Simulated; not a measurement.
# NbH2: biaxial against axial strain, part 2 of 2

The task, for NbH2: map the energy over biaxial and axial strain.

DFT PBEsol, scalar-relativistic, plane waves, PAW. Earlier steps stand in the parts before.

**17. At p = 0.000, q = -0.025**

Input file input.yaml:

```yaml
crystal:
  lattice:
    - [0.0, 2.2815, 2.2244625]
    - [2.2815, 0.0, 2.2244625]
    - [2.2815, 2.2815, 0.0]
  atoms:
    - { symbol: Nb, position: [0.0, 0.0, 0.0] }
    - { symbol: H, position: [0.25, 0.25, 0.25] }
    - { symbol: H, position: [0.75, 0.75, 0.75] }
basis:
  ecutwfc: 420
kpoints:
  mp_grid: { grid: [18, 18, 18] }
hamiltonian:
  xc: pbesol
scf:
  occupations: { method: gaussian, width: 0.15 }
output:
  forces: true
  stress: true
  eigenvalues: true
```

Started as:

```sh
> dft run input.yaml --threads 1 --pin off --max-ram 2560MiB --backend cpu --events-out ev --progress --plain --runs-dir out
```

The program printed, shortened:

```text
[...]
SCF converged after 6 iterations
Free energy (F): -4527.703402 eV
[...]
E sigma→0 (E₀):  -4527.697879 eV
Entropy (-TS):   -0.011046 eV (-3.682 meV/atom)
Fermi energy:    15.474800 eV
[...]
--- Forces (eV/Å), atoms counted from 1 ---
  atom   1  Nb    -0.00000000     0.00000000     0.00000000
  atom   2  H     -0.00000000     0.00000000     0.00000000
  atom   3  H      0.00000000     0.00000000    -0.00000000
[...]
--- Stress (GPa, compression-positive) ---
       -1.978542       0.000000      -0.000000
        0.000000      -1.978542      -0.000000
       -0.000000      -0.000000       1.533484
  P = ⅓ Tr σ = -0.8079 GPa (-8.079 kbar)
--- Band table (eV; the first three rows and the last of 480) ---
  k-point 0: bands = ["-39.7907", "-15.5818", "-15.5818", "-15.5652", "4.6639", "14.0128", "14.0128", "14.1935", "14.3815", "16.6218", "16.9367", "27.9294"]
[...]
```

Run time: 4.9 s. Hardware: 1 thread of Arm Neoverse V2, shared host; peak memory 0.39 GiB.

**18. Point p = 0.000, q = 0.025**

Edit input.yaml of step 17 so:

```diff
@@ -2,4 +2,4 @@
   lattice:
-    - [0.0, 2.2815, 2.2244625]
-    - [2.2815, 0.0, 2.2244625]
+    - [0.0, 2.2815, 2.3385375]
+    - [2.2815, 0.0, 2.3385375]
     - [2.2815, 2.2815, 0.0]
```

Started as:

```sh
> dft run input.yaml --threads 1 --pin off --max-ram 2560MiB --backend cpu --events-out ev --progress --plain --runs-dir out
```

The program printed, shortened:

```text
[...]
SCF converged after 6 iterations
Free energy (F): -4527.664670 eV
[...]
E sigma→0 (E₀):  -4527.658837 eV
Entropy (-TS):   -0.011667 eV (-3.889 meV/atom)
Fermi energy:    14.590813 eV
[...]
--- Forces (eV/Å), atoms counted from 1 ---
  atom   1  Nb     0.00000000     0.00000000     0.00000000
  atom   2  H     -0.00000000     0.00000000     0.00000000
  atom   3  H      0.00000000     0.00000000     0.00000000
[...]
--- Stress (GPa, compression-positive) ---
       -8.194319       0.000000       0.000000
        0.000000      -8.194319       0.000000
        0.000000       0.000000     -11.559502
  P = ⅓ Tr σ = -9.3160 GPa (-93.160 kbar)
--- Band table (eV; the first three rows and the last of 480) ---
  k-point 0: bands = ["-40.7372", "-16.5718", "-16.5543", "-16.5543", "4.0555", "13.1546", "13.3279", "13.3279", "13.5684", "15.6503", "15.9575", "26.7429"]
[...]
```

Run time: 5.1 s. Hardware: 1 thread of Arm Neoverse V2, shared host; peak memory 0.4 GiB.

**19. At p = 0.025, q = -0.050**

Edit input.yaml of step 18 so:

```diff
@@ -2,5 +2,5 @@
   lattice:
-    - [0.0, 2.2815, 2.3385375]
-    - [2.2815, 0.0, 2.3385375]
-    - [2.2815, 2.2815, 0.0]
+    - [0.0, 2.3385375, 2.167425]
+    - [2.3385375, 0.0, 2.167425]
+    - [2.3385375, 2.3385375, 0.0]
   atoms:
```

Started as:

```sh
> dft run input.yaml --threads 1 --pin off --max-ram 2560MiB --backend cpu --events-out ev --progress --plain --runs-dir out
```

The program printed, shortened:

```text
[...]
SCF converged after 6 iterations
Free energy (F): -4527.659822 eV
[...]
E sigma→0 (E₀):  -4527.653808 eV
Entropy (-TS):   -0.012028 eV (-4.009 meV/atom)
Fermi energy:    15.076414 eV
[...]
--- Forces (eV/Å), atoms counted from 1 ---
  atom   1  Nb    -0.00000000     0.00000000     0.00000000
  atom   2  H      0.00000000     0.00000000     0.00000000
  atom   3  H      0.00000000     0.00000000     0.00000000
[...]
--- Stress (GPa, compression-positive) ---
       -8.340691       0.000000       0.000000
        0.000000      -8.340691       0.000000
        0.000000       0.000000       1.437094
  P = ⅓ Tr σ = -5.0814 GPa (-50.814 kbar)
--- Band table (eV; the first three rows and the last of 480) ---
  k-point 0: bands = ["-40.2371", "-16.0518", "-16.0518", "-16.0164", "4.3671", "13.5573", "13.5573", "14.0625", "14.0665", "15.8515", "16.6855", "27.4810"]
[...]
```

Wall time 4.9 s (1 thread of Arm Neoverse V2, shared host); peak memory 0.39 GiB.

**20. Point p = 0.025, q = 0.000**

Edit input.yaml of step 19 so:

```diff
@@ -2,4 +2,4 @@
   lattice:
-    - [0.0, 2.3385375, 2.167425]
-    - [2.3385375, 0.0, 2.167425]
+    - [0.0, 2.3385375, 2.2815]
+    - [2.3385375, 0.0, 2.2815]
     - [2.3385375, 2.3385375, 0.0]
```

Started as:

```sh
> dft run input.yaml --threads 1 --pin off --max-ram 2560MiB --backend cpu --events-out ev --progress --plain --runs-dir out
```

The program printed, shortened:

```text
Warning: RAYON_NUM_THREADS=1 ignored (pool sized by the plan → 1); use --threads N
[...]
[... 4 set-up lines as earlier in the session ...]
[...]
Crystal: 3 atoms, lattice volume = 24.954 Å³
Basis set: ecut = 420 eV, 515 PW (Γ), exchange–correlation on 48×48×48 points (8 copies of the dense FFT grid, shifted against one another)
Bands: 12, of which v1, the nominal top of the filled ones, is band 8 counted from 1 (7 counted from 0)
[... 1 set-up line as earlier in the session ...]
Space group: I4/mmm (ITA 139), of the structure as read, at distance tolerance 2.9e-5 Å
k-points: 480 of 5832
[...]
SCF iter   1: F=—  HF=-4527.625129 eV  |F-HF|=—  |Δ(HF+E_count)|=         —  Δρ=7.69e-3  dr2=9.43e-3  ethr=1.77e-3  ⟨swp⟩=5.0  Hψ=30127  notcnv=0
[...]
SCF iter   6: F=-4527.622396 eV  HF=-4527.622396 eV  |F-HF|=3.45e-10  |Δ(HF+E_count)|=   1.63e-8  Δρ=4.29e-6  dr2=1.58e-9  ethr=2.95e-10  ⟨swp⟩=2.4  Hψ=18643  notcnv=0
[...]
SCF converged after 6 iterations
Free energy (F): -4527.622396 eV
[...]
E sigma→0 (E₀):  -4527.616364 eV
Entropy (-TS):   -0.012065 eV (-4.022 meV/atom)
Fermi energy:    14.167487 eV
[...]
--- Forces (eV/Å), atoms counted from 1 ---
  atom   1  Nb    -0.00000000     0.00000000     0.00000000
  atom   2  H     -0.00000000     0.00000000     0.00000000
  atom   3  H     -0.00000000     0.00000000     0.00000000
[...]
--- Stress (GPa, compression-positive) ---
      -13.967392       0.000000       0.000000
        0.000000     -13.967392       0.000000
        0.000000      -0.000000     -10.737864
  P = ⅓ Tr σ = -12.8909 GPa (-128.909 kbar)
--- Band table (eV; the first three rows and the last of 480) ---
  k-point 0: bands = ["-41.1925", "-17.0355", "-17.0355", "-17.0218", "3.7702", "12.8310", "12.8310", "12.9937", "13.1772", "15.1981", "15.4746", "26.1713"]
[...]
```

Run time: 5.5 s. Hardware: 1 thread of Arm Neoverse V2, shared host; peak memory 0.4 GiB.

**21. p = 0.025, q = 0.050**

Edit input.yaml of step 20 so:

```diff
@@ -2,4 +2,4 @@
   lattice:
-    - [0.0, 2.3385375, 2.2815]
-    - [2.3385375, 0.0, 2.2815]
+    - [0.0, 2.3385375, 2.395575]
+    - [2.3385375, 0.0, 2.395575]
     - [2.3385375, 2.3385375, 0.0]
@@ -21 +21,5 @@
   eigenvalues: true
+  write_density: true
+  write_potential: true
+  elf: true
+  volumetric_format: npy
```

Started as:

```sh
> dft run input.yaml --threads 1 --pin off --max-ram 2560MiB --backend cpu --events-out ev --progress --plain --runs-dir out
```

The program printed:

```text
[... 30 lines left out ...]
SCF 1 converged in 6 iterations: F = -4527.497798 eV  dr2 = 1.52e-9
SCF converged after 6 iterations
Free energy (F): -4527.497798 eV
Harris-Foulkes:  -4527.497798 eV  (|F-HF|=1.51e-10)
Internal energy: -4527.485020 eV  (E = F + TS)
E sigma→0 (E₀):  -4527.491409 eV
Entropy (-TS):   -0.012778 eV (-4.259 meV/atom)
Fermi energy:    13.354716 eV
--- Per-component energies (eV) ---
  E_band       = -129.252232
  E_kinetic    = 417.752837
  E_local      = -863.729647  (includes V_loc(G=0)·N_el)
  E_nonlocal   = 123.892149
  E_hartree    = 268.100173
  E_xc         = -191.042377
  E_vxc        = -234.137598  (∫ρ·V_xc dr)
  E_paw        = -3018.370051  (= ΣΔE_a)
  E_vpaw       = -109.227134  (= ΣTr[D̂ρ^β])
  E_aug_tail   = -0.002228  (compensation charges beyond the density's cutoff)
  E_ewald      = -1264.274585
  E_core_change = 0.188709  (= ΣΔE_core)
  E_smearing   = -0.012778  (= −TS)
  E_closure    = 0.000000  (closes the sum)
  Σ components = -4527.497798   (vs F -4527.497798, Δ=0.00e0)
--- Forces (eV/Å), atoms counted from 1 ---
  atom   1  Nb    -0.00000000     0.00000000     0.00000000
  atom   2  H      0.00000000     0.00000000     0.00000000
  atom   3  H     -0.00000000     0.00000000     0.00000000
  max |Σ_I F_I| component: 2.17e-19 eV/Å
--- Stress (GPa, compression-positive) ---
      -17.853377       0.000000       0.000000
        0.000000     -17.853377       0.000000
        0.000000       0.000000     -20.910385
  P = ⅓ Tr σ = -18.8724 GPa (-188.724 kbar)
--- Band table (eV; the first three rows and the last of 480) ---
  k-point 0: bands = ["-42.0688", "-17.9428", "-17.9283", "-17.9283", "3.2341", "12.0423", "12.1980", "12.1980", "12.4255", "14.3066", "14.5760", "25.0669"]
  k-point 1: bands = ["-42.0672", "-17.9519", "-17.9365", "-17.9300", "3.3102", "11.2613", "12.1314", "12.2371", "13.4018", "14.2794", "14.5418", "24.2970"]
  k-point 2: bands = ["-42.0624", "-17.9924", "-17.9456", "-17.9348", "3.5316", "10.3669", "12.2331", "12.3442", "14.2179", "14.4586", "14.5596", "23.2710"]
  k-point 479: bands = ["-42.0000", "-18.4116", "-18.0802", "-18.0802", "6.6108", "8.2391", "9.4680", "15.7968", "15.8071", "15.8071", "20.1002", "20.1002"]
```

It took 7.6 s on 1 thread of Arm Neoverse V2, shared host; peak memory 0.41 GiB.

The maps below are laid out on this run's own conventional cell (a, b, c = 3.307, 3.307, 4.791 Å).

Density in a lattice plane of the grid's cell (edges 3.31 and 4.79 Å, at 0.000 of the third edge), which holds Nb and H.

Ten even steps from '0' (0.08 e/Å³) to '9' (5.07 e/Å³):
```
9985200000002589
8863100000001368
4421000000000124
1100000121000001
0000001232100000
0000000121000000
0000000000000000
0000000000000000
0000000000000000
0000000000000000
0000000000000000
0000000000000000
0000000000000000
0000000121000000
0000001232100000
1100000121000001
4421000000000124
8863100000001368
9985200000002589
8996200000002699
```
Columns run along the first of these edges and rows up along the second, over one cell in 16 and 20 even steps from the bottom left corner. Atoms in the plane (fractional): Nb at (0.00, 0.00), H at (0.50, 0.75), H at (0.50, 0.25).

ELF in the same plane.

Ten even steps from '0' (0.04) to '9' (1.00):
```
3577411232114775
7775312454213577
7653125888521356
3321148999841123
1111379999973111
1112479999974211
1122357888753221
1122334555433221
1122223333322221
1112222222222211
1122223333322221
1122334555433221
1122357888753221
1112479999974211
1111379999973111
3321148999841123
7653125888521356
7775312454213577
3577411232114775
0267521222125762
```
Columns run along the first of these edges and rows up along the second, over one cell in 16 and 20 even steps from the bottom left corner. Atoms in the plane (fractional): Nb at (0.00, 0.00), H at (0.50, 0.75), H at (0.50, 0.25).

Both are smooth fields of the valence electrons: close to the nuclei they are not physical.

Outside the cores ELF peaks at 1.00 at H.

**22. At p = 0.050, q = -0.025**

Edit input.yaml of step 21 so:

```diff
@@ -2,5 +2,5 @@
   lattice:
-    - [0.0, 2.3385375, 2.395575]
-    - [2.3385375, 0.0, 2.395575]
-    - [2.3385375, 2.3385375, 0.0]
+    - [0.0, 2.395575, 2.2244625]
+    - [2.395575, 0.0, 2.2244625]
+    - [2.395575, 2.395575, 0.0]
   atoms:
@@ -21,5 +21 @@
   eigenvalues: true
-  write_density: true
-  write_potential: true
-  elf: true
-  volumetric_format: npy
```

Started as:

```sh
> dft run input.yaml --threads 1 --pin off --max-ram 2560MiB --backend cpu --events-out ev --progress --plain --runs-dir out
```

The program printed, shortened:

```text
[...]
SCF converged after 6 iterations
Free energy (F): -4527.538085 eV
[...]
E sigma→0 (E₀):  -4527.531466 eV
Entropy (-TS):   -0.013238 eV (-4.413 meV/atom)
Fermi energy:    13.799150 eV
[...]
--- Forces (eV/Å), atoms counted from 1 ---
  atom   1  Nb    -0.00000000     0.00000000     0.00000000
  atom   2  H      0.00000000    -0.00000000     0.00000000
  atom   3  H      0.00000000    -0.00000000     0.00000000
[...]
--- Stress (GPa, compression-positive) ---
      -18.903021       0.000000       0.000000
        0.000000     -18.903021       0.000000
        0.000000       0.000000      -9.863057
  P = ⅓ Tr σ = -15.8897 GPa (-158.897 kbar)
--- Band table (eV; the first three rows and the last of 480) ---
  k-point 0: bands = ["-41.6066", "-17.4665", "-17.4665", "-17.4377", "3.5093", "12.4117", "12.4117", "12.8704", "12.8815", "14.5031", "15.2384", "25.7323"]
[...]
```

Wall time 5.3 s (1 thread of Arm Neoverse V2, shared host); peak memory 0.4 GiB.

**23. At p = 0.050, q = 0.025**

Edit input.yaml of step 22 so:

```diff
@@ -2,4 +2,4 @@
   lattice:
-    - [0.0, 2.395575, 2.2244625]
-    - [2.395575, 0.0, 2.2244625]
+    - [0.0, 2.395575, 2.3385375]
+    - [2.395575, 0.0, 2.3385375]
     - [2.395575, 2.395575, 0.0]
```

Started as:

```sh
> dft run input.yaml --threads 1 --pin off --max-ram 2560MiB --backend cpu --events-out ev --progress --plain --runs-dir out
```

The program printed, shortened:

```text
[...]
SCF converged after 6 iterations
Free energy (F): -4527.417498 eV
[...]
E sigma→0 (E₀):  -4527.410896 eV
Entropy (-TS):   -0.013204 eV (-4.401 meV/atom)
Fermi energy:    12.965161 eV
[...]
--- Forces (eV/Å), atoms counted from 1 ---
  atom   1  Nb     0.00000000     0.00000000     0.00000000
  atom   2  H     -0.00000000     0.00000000     0.00000000
  atom   3  H      0.00000000     0.00000000    -0.00000000
[...]
--- Stress (GPa, compression-positive) ---
      -22.329035       0.000000      -0.000000
        0.000000     -22.329035      -0.000000
       -0.000000      -0.000000     -19.389795
  P = ⅓ Tr σ = -21.3493 GPa (-213.493 kbar)
--- Band table (eV; the first three rows and the last of 480) ---
  k-point 0: bands = ["-42.4901", "-18.3690", "-18.3690", "-18.3577", "2.9822", "11.7427", "11.7427", "11.8891", "12.0646", "13.8905", "14.1335", "24.5340"]
[...]
```

Run time: 5.4 s. Hardware: 1 thread of Arm Neoverse V2, shared host; peak memory 0.41 GiB.

**24. p = -0.025, q = -0.025**

Edit input.yaml of step 23 so:

```diff
@@ -2,5 +2,5 @@
   lattice:
-    - [0.0, 2.395575, 2.3385375]
-    - [2.395575, 0.0, 2.3385375]
-    - [2.395575, 2.395575, 0.0]
+    - [0.0, 2.2244625, 2.2244625]
+    - [2.2244625, 0.0, 2.2244625]
+    - [2.2244625, 2.2244625, 0.0]
   atoms:
```

Started as:

```sh
> dft run input.yaml --threads 1 --pin off --max-ram 2560MiB --backend cpu --events-out ev --progress --plain --runs-dir out
```

The program printed, shortened:

```text
[...]
SCF converged after 6 iterations
Free energy (F): -4527.677222 eV
[...]
E sigma→0 (E₀):  -4527.672064 eV
Entropy (-TS):   -0.010316 eV (-3.439 meV/atom)
Fermi energy:    16.403269 eV
[...]
--- Forces (eV/Å), atoms counted from 1 ---
  atom   1  Nb    -0.00000000     0.00000000     0.00000000
  atom   2  H     -0.00000000     0.00000000     0.00000000
  atom   3  H     -0.00000000     0.00000000     0.00000000
[...]
--- Stress (GPa, compression-positive) ---
        9.787567       0.000000      -0.000000
        0.000000       9.787567       0.000000
       -0.000000      -0.000000       9.787567
  P = ⅓ Tr σ = 9.7876 GPa (97.876 kbar)
--- Band table (eV; the first three rows and the last of 195) ---
  k-point 0: bands = ["-38.7994", "-14.5381", "-14.5381", "-14.5381", "5.3261", "14.9133", "14.9133", "14.9133", "15.2240", "17.8157", "17.8157", "29.1549"]
[...]
```

It took 2.3 s on 1 thread of Arm Neoverse V2, shared host; peak memory 0.32 GiB.

**25. p = -0.025, q = 0.025**

Edit input.yaml of step 24 so:

```diff
@@ -2,4 +2,4 @@
   lattice:
-    - [0.0, 2.2244625, 2.2244625]
-    - [2.2244625, 0.0, 2.2244625]
+    - [0.0, 2.2244625, 2.3385375]
+    - [2.2244625, 0.0, 2.3385375]
     - [2.2244625, 2.2244625, 0.0]
```

Started as:

```sh
> dft run input.yaml --threads 1 --pin off --max-ram 2560MiB --backend cpu --events-out ev --progress --plain --runs-dir out
```

The program printed, shortened:

```text
Warning: RAYON_NUM_THREADS=1 ignored (pool sized by the plan → 1); use --threads N
[...]
[... 4 set-up lines as earlier in the session ...]
[...]
Crystal: 3 atoms, lattice volume = 23.143 Å³
Basis set: ecut = 420 eV, 459 PW (Γ), exchange–correlation on 48×48×48 points (8 copies of the dense FFT grid, shifted against one another)
Bands: 12, of which v1, the nominal top of the filled ones, is band 8 counted from 1 (7 counted from 0)
[... 2 set-up lines as earlier in the session ...]
k-points: 480 of 5832
[...]
SCF iter   1: F=—  HF=-4527.693051 eV  |F-HF|=—  |Δ(HF+E_count)|=         —  Δρ=7.97e-3  dr2=8.58e-3  ethr=1.77e-3  ⟨swp⟩=5.0  Hψ=30409  notcnv=0
[...]
SCF iter   6: F=-4527.690627 eV  HF=-4527.690627 eV  |F-HF|=2.07e-9  |Δ(HF+E_count)|=   1.70e-8  Δρ=7.90e-6  dr2=5.04e-9  ethr=3.92e-10  ⟨swp⟩=3.5  Hψ=19276  notcnv=0
[...]
SCF converged after 6 iterations
Free energy (F): -4527.690627 eV
[...]
E sigma→0 (E₀):  -4527.685059 eV
Entropy (-TS):   -0.011136 eV (-3.712 meV/atom)
Fermi energy:    15.492987 eV
[...]
--- Forces (eV/Å), atoms counted from 1 ---
  atom   1  Nb    -0.00000000    -0.00000000     0.00000000
  atom   2  H      0.00000000    -0.00000000     0.00000000
  atom   3  H      0.00000000     0.00000000     0.00000000
[...]
--- Stress (GPa, compression-positive) ---
        1.673416       0.000000       0.000000
        0.000000       1.673416       0.000000
        0.000000       0.000000      -5.466554
  P = ⅓ Tr σ = -0.7066 GPa (-7.066 kbar)
--- Band table (eV; the first three rows and the last of 480) ---
  k-point 0: bands = ["-39.7786", "-15.5911", "-15.5488", "-15.5488", "4.6693", "13.8436", "14.2208", "14.2208", "14.4149", "16.4326", "17.1211", "27.9879"]
[...]
```

It took 5 s on 1 thread of Arm Neoverse V2, shared host; peak memory 0.39 GiB.

**26. Point p = 0.025, q = -0.025**

Edit input.yaml of step 25 so:

```diff
@@ -2,5 +2,5 @@
   lattice:
-    - [0.0, 2.2244625, 2.3385375]
-    - [2.2244625, 0.0, 2.3385375]
-    - [2.2244625, 2.2244625, 0.0]
+    - [0.0, 2.3385375, 2.2244625]
+    - [2.3385375, 0.0, 2.2244625]
+    - [2.3385375, 2.3385375, 0.0]
   atoms:
```

Started as:

```sh
> dft run input.yaml --threads 1 --pin off --max-ram 2560MiB --backend cpu --events-out ev --progress --plain --runs-dir out
```

The program printed, shortened:

```text
[...]
SCF converged after 6 iterations
Free energy (F): -4527.652968 eV
[...]
E sigma→0 (E₀):  -4527.647000 eV
Entropy (-TS):   -0.011936 eV (-3.979 meV/atom)
Fermi energy:    14.609454 eV
[...]
--- Forces (eV/Å), atoms counted from 1 ---
  atom   1  Nb    -0.00000000     0.00000000     0.00000000
  atom   2  H      0.00000000     0.00000000     0.00000000
  atom   3  H      0.00000000     0.00000000     0.00000000
[...]
--- Stress (GPa, compression-positive) ---
      -11.413980       0.000000       0.000000
        0.000000     -11.413980       0.000000
        0.000000       0.000000      -4.886535
  P = ⅓ Tr σ = -9.2382 GPa (-92.382 kbar)
--- Band table (eV; the first three rows and the last of 480) ---
  k-point 0: bands = ["-40.7252", "-16.5558", "-16.5558", "-16.5301", "4.0605", "13.1812", "13.1812", "13.5137", "13.6014", "15.5207", "16.0767", "26.7959"]
[...]
```

Run time: 5 s. Hardware: 1 thread of Arm Neoverse V2, shared host; peak memory 0.4 GiB.

**27. Point p = 0.025, q = 0.025**

Edit input.yaml of step 26 so:

```diff
@@ -2,4 +2,4 @@
   lattice:
-    - [0.0, 2.3385375, 2.2244625]
-    - [2.3385375, 0.0, 2.2244625]
+    - [0.0, 2.3385375, 2.3385375]
+    - [2.3385375, 0.0, 2.3385375]
     - [2.3385375, 2.3385375, 0.0]
```

Started as:

```sh
> dft run input.yaml --threads 1 --pin off --max-ram 2560MiB --backend cpu --events-out ev --progress --plain --runs-dir out
```

The program printed, shortened:

```text
Warning: RAYON_NUM_THREADS=1 ignored (pool sized by the plan → 1); use --threads N
[...]
[... 4 set-up lines as earlier in the session ...]
[...]
Crystal: 3 atoms, lattice volume = 25.578 Å³
Basis set: ecut = 420 eV, 531 PW (Γ), exchange–correlation on 48×48×48 points (8 copies of the dense FFT grid, shifted against one another)
Bands: 12, of which v1, the nominal top of the filled ones, is band 8 counted from 1 (7 counted from 0)
[... 1 set-up line as earlier in the session ...]
Space group: Fm-3m (ITA 225), of the structure as read, at distance tolerance 2.9e-5 Å
k-points: 195 of 5832
[...]
SCF iter   1: F=—  HF=-4527.572916 eV  |F-HF|=—  |Δ(HF+E_count)|=         —  Δρ=7.66e-3  dr2=9.79e-3  ethr=1.77e-3  ⟨swp⟩=5.0  Hψ=12296  notcnv=0
[...]
SCF iter   6: F=-4527.570003 eV  HF=-4527.570003 eV  |F-HF|=3.03e-10  |Δ(HF+E_count)|=   7.49e-9  Δρ=3.93e-6  dr2=1.62e-9  ethr=6.67e-10  ⟨swp⟩=4.8  Hψ=7884  notcnv=0
[...]
SCF converged after 6 iterations
Free energy (F): -4527.570003 eV
[...]
E sigma→0 (E₀):  -4527.563838 eV
Entropy (-TS):   -0.012329 eV (-4.110 meV/atom)
Fermi energy:    13.749958 eV
[...]
--- Forces (eV/Å), atoms counted from 1 ---
  atom   1  Nb    -0.00000000    -0.00000000     0.00000000
  atom   2  H      0.00000000     0.00000000    -0.00000000
  atom   3  H      0.00000000    -0.00000000     0.00000000
[...]
--- Stress (GPa, compression-positive) ---
      -16.087639       0.000000      -0.000000
        0.000000     -16.087639       0.000000
        0.000000      -0.000000     -16.087639
  P = ⅓ Tr σ = -16.0876 GPa (-160.876 kbar)
--- Band table (eV; the first three rows and the last of 195) ---
  k-point 0: bands = ["-41.6399", "-17.4924", "-17.4924", "-17.4924", "3.4950", "12.5041", "12.5041", "12.5041", "12.7858", "14.8835", "14.8835", "25.5977"]
[...]
```

Run time: 2.3 s. Hardware: 1 thread of Arm Neoverse V2, shared host; peak memory 0.33 GiB.

**28. Results of the scan**

Energy above the undisturbed cell in meV/atom; points alike by symmetry are filled in, and a dash was not computed:

```csv
p \ q,-0.050,-0.025,0.000,0.025,0.050
-0.050,73.6,45.2,27.8,20.2,21.5
-0.025,22.9,6.3,-0.4,1.8,12.1
0.000,4.0,-2.4,0.0,10.5,28.3
0.025,12.1,14.4,24.6,42.1,66.1
0.050,42.8,52.7,69.5,92.9,122.2
```

Pressure in GPa:

```
 p \ q  -0.050  -0.025  0.000  0.025  0.050
-0.050    30.7    23.0   16.2   10.1    4.8
-0.025    16.1     9.8    4.2   -0.7   -5.1
 0.000     4.3    -0.8   -5.3   -9.3  -12.8
 0.025    -5.1    -9.2  -12.9  -16.1  -18.9
 0.050   -12.5   -15.9  -18.8  -21.3  -23.5
```

**29. Summary of results**

What follows sums up all 2 parts.

| quantity | value |
| --- | --- |
| highest point | 122.2 meV/atom at (p, q) = (0.050, 0.050) |
| lowest point away from the origin | -2.4 meV/atom at (0.000, -0.025) |

In words: Of the points run, the lowest is (0.000, -0.025), 2.4 meV/atom below the undisturbed cell, which was taken as given and not relaxed at this level. At |p| = |q| = 0.050, points where p and q have the same sign cost 97.9 meV/atom on average, those of opposite sign 32.1: stretching in the plane is cheaper with a contraction along z.
